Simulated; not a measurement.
# Mn3Al: a scan of the volume

The task, for Mn3Al: follow energy and moments against volume.

Method: DFT PBEsol, scalar-relativistic, plane waves, PAW.

## 1. Starting point

The structure is cubic, space group Fm-3m (No. 225). The conventional cell has a = 5.716 Å, b = 5.716 Å, c = 5.716 Å, α = 90.00°, β = 90.00°, γ = 90.00°. Around Mn (site symmetry -43m) lie 4 Al at 2.48 Å and 4 Mn at 2.48 Å. Around Mn (site symmetry m-3m) lie 8 Mn at 2.48 Å. Around Al (site symmetry m-3m) lie 8 Mn at 2.48 Å.

Structure file:

```xyz
4
Lattice="0.0000 2.8580 2.8580 2.8580 0.0000 2.8580 2.8580 2.8580 0.0000" Properties=species:S:1:pos:R:3 pbc="T T T"
Mn    4.2870    4.2870    4.2870
Mn    1.4290    1.4290    1.4290
Mn    0.0000    0.0000    0.0000
Al    2.8580    2.8580    2.8580
```

Source of the structure: the Materials Project (structure only). It is taken as it stands there.

## 2. The base input

The input, input.yaml:

```yaml
crystal:
  lattice:
    - [0.0, 2.858028, 2.858028]
    - [2.858028, 0.0, 2.858028]
    - [2.858028, 2.858028, 0.0]
  atoms:
    - { symbol: Mn, position: [0.75, 0.75, 0.75], spin: 1.05 }
    - { symbol: Mn, position: [0.25, 0.25, 0.25], spin: 1.05 }
    - { symbol: Mn, position: [0.0, 0.0, 0.0], spin: 0.97 }
    - { symbol: Al, position: [0.5, 0.5, 0.5] }
basis:
  ecutwfc: 420
kpoints:
  mp_grid: { grid: [12, 12, 12] }
hamiltonian:
  xc: pbesol
scf:
  occupations: { method: gaussian, width: 0.1 }
output:
  forces: true
  stress: true
  eigenvalues: true
  populations: true
magnetization:
  spin_polarized: true
```


## 3. V/V0 = 0.8, start: ferrimagnetic in the cell, signs ++-

The input, input.yaml:

```yaml
crystal:
  lattice:
    - [0.0, 2.6531581702, 2.6531581702]
    - [2.6531581702, 0.0, 2.6531581702]
    - [2.6531581702, 2.6531581702, 0.0]
  atoms:
    - { symbol: Mn, position: [0.75, 0.75, 0.75], spin: 4.0 }
    - { symbol: Mn, position: [0.25, 0.25, 0.25], spin: 4.0 }
    - { symbol: Mn, position: [0.0, 0.0, 0.0], spin: -4.0 }
    - { symbol: Al, position: [0.5, 0.5, 0.5] }
basis:
  ecutwfc: 420
kpoints:
  mp_grid: { grid: [12, 12, 12] }
hamiltonian:
  xc: pbesol
scf:
  occupations: { method: gaussian, width: 0.1 }
  lower_state_search: "off"
output:
  forces: true
  stress: true
  eigenvalues: true
  populations: true
magnetization:
  spin_polarized: true
```

Command:

```
$ dft run input.yaml --threads 1 --pin off --max-ram 2560MiB --backend cpu --events-out ev --progress --plain --runs-dir out
```

## 4. V/V0 = 0.86, start: ferrimagnetic in the cell, signs ++-

Changes to input.yaml since step 3:

```diff
@@ -2,5 +2,5 @@
   lattice:
-    - [0.0, 2.6531581702, 2.6531581702]
-    - [2.6531581702, 0.0, 2.6531581702]
-    - [2.6531581702, 2.6531581702, 0.0]
+    - [0.0, 2.7178947182, 2.7178947182]
+    - [2.7178947182, 0.0, 2.7178947182]
+    - [2.7178947182, 2.7178947182, 0.0]
   atoms:
```

## 5. V/V0 = 0.92, start: ferrimagnetic in the cell, signs ++-

Changes to input.yaml since step 4:

```diff
@@ -2,5 +2,5 @@
   lattice:
-    - [0.0, 2.7178947182, 2.7178947182]
-    - [2.7178947182, 0.0, 2.7178947182]
-    - [2.7178947182, 2.7178947182, 0.0]
+    - [0.0, 2.7796860978, 2.7796860978]
+    - [2.7796860978, 0.0, 2.7796860978]
+    - [2.7796860978, 2.7796860978, 0.0]
   atoms:
```

## 6. V/V0 = 0.96, start: ferrimagnetic in the cell, signs ++-

Changes to input.yaml since step 5:

```diff
@@ -2,5 +2,5 @@
   lattice:
-    - [0.0, 2.7796860978, 2.7796860978]
-    - [2.7796860978, 0.0, 2.7796860978]
-    - [2.7796860978, 2.7796860978, 0.0]
+    - [0.0, 2.8194012649, 2.8194012649]
+    - [2.8194012649, 0.0, 2.8194012649]
+    - [2.8194012649, 2.8194012649, 0.0]
   atoms:
@@ -24,2 +24,6 @@
   populations: true
+  write_density: true
+  write_potential: true
+  elf: true
+  volumetric_format: npy
 magnetization:
```

## 7. V/V0 = 1, start: ferrimagnetic in the cell, signs ++-

Changes to input.yaml since step 6:

```diff
@@ -2,5 +2,5 @@
   lattice:
-    - [0.0, 2.8194012649, 2.8194012649]
-    - [2.8194012649, 0.0, 2.8194012649]
-    - [2.8194012649, 2.8194012649, 0.0]
+    - [0.0, 2.858028, 2.858028]
+    - [2.858028, 0.0, 2.858028]
+    - [2.858028, 2.858028, 0.0]
   atoms:
```

## 8. V/V0 = 1.04, start: ferrimagnetic in the cell, signs ++-

Changes to input.yaml since step 7:

```diff
@@ -2,5 +2,5 @@
   lattice:
-    - [0.0, 2.858028, 2.858028]
-    - [2.858028, 0.0, 2.858028]
-    - [2.858028, 2.858028, 0.0]
+    - [0.0, 2.8956379446, 2.8956379446]
+    - [2.8956379446, 0.0, 2.8956379446]
+    - [2.8956379446, 2.8956379446, 0.0]
   atoms:
@@ -24,6 +24,2 @@
   populations: true
-  write_density: true
-  write_potential: true
-  elf: true
-  volumetric_format: npy
 magnetization:
```

## 9. V/V0 = 1.1, start: ferrimagnetic in the cell, signs ++-

Changes to input.yaml since step 8:

```diff
@@ -2,5 +2,5 @@
   lattice:
-    - [0.0, 2.8956379446, 2.8956379446]
-    - [2.8956379446, 0.0, 2.8956379446]
-    - [2.8956379446, 2.8956379446, 0.0]
+    - [0.0, 2.9502854738, 2.9502854738]
+    - [2.9502854738, 0.0, 2.9502854738]
+    - [2.9502854738, 2.9502854738, 0.0]
   atoms:
```

## 10. V/V0 = 1.18, start: ferrimagnetic in the cell, signs ++-

Changes to input.yaml since step 9:

```diff
@@ -2,5 +2,5 @@
   lattice:
-    - [0.0, 2.9502854738, 2.9502854738]
-    - [2.9502854738, 0.0, 2.9502854738]
-    - [2.9502854738, 2.9502854738, 0.0]
+    - [0.0, 3.0201405076, 3.0201405076]
+    - [3.0201405076, 0.0, 3.0201405076]
+    - [3.0201405076, 3.0201405076, 0.0]
   atoms:
```

(Steps that only read results are left out.)

**Question.** What does this series show? Wanted: lowest point, start “ferrimagnetic in the cell, signs ++-”.

**Answer**, as computed:

```
                                                  quantity        value
lowest point, start “ferrimagnetic in the cell, signs ++-”  V/V0 = 1.00
```

**Reading.** For the start “ferrimagnetic in the cell, signs ++-” the lowest point lies at V/V0 = 1.00. The pressure passes through zero near V/V0 = 0.984, about 11.49 Å³/atom. The largest site moment goes from 0.22 μB at the smallest volume to 3.24 μB at the largest, growing as the bands narrow.

Cost: 9 of the runs behind this (PBEsol single point; inputs of 4 atoms) took 13 to 79 s of wall time each (median 20 s), on one thread of Intel Xeon 6975P-C (Granite Rapids). The hosts were shared, so the times are rough. The program was a development build.
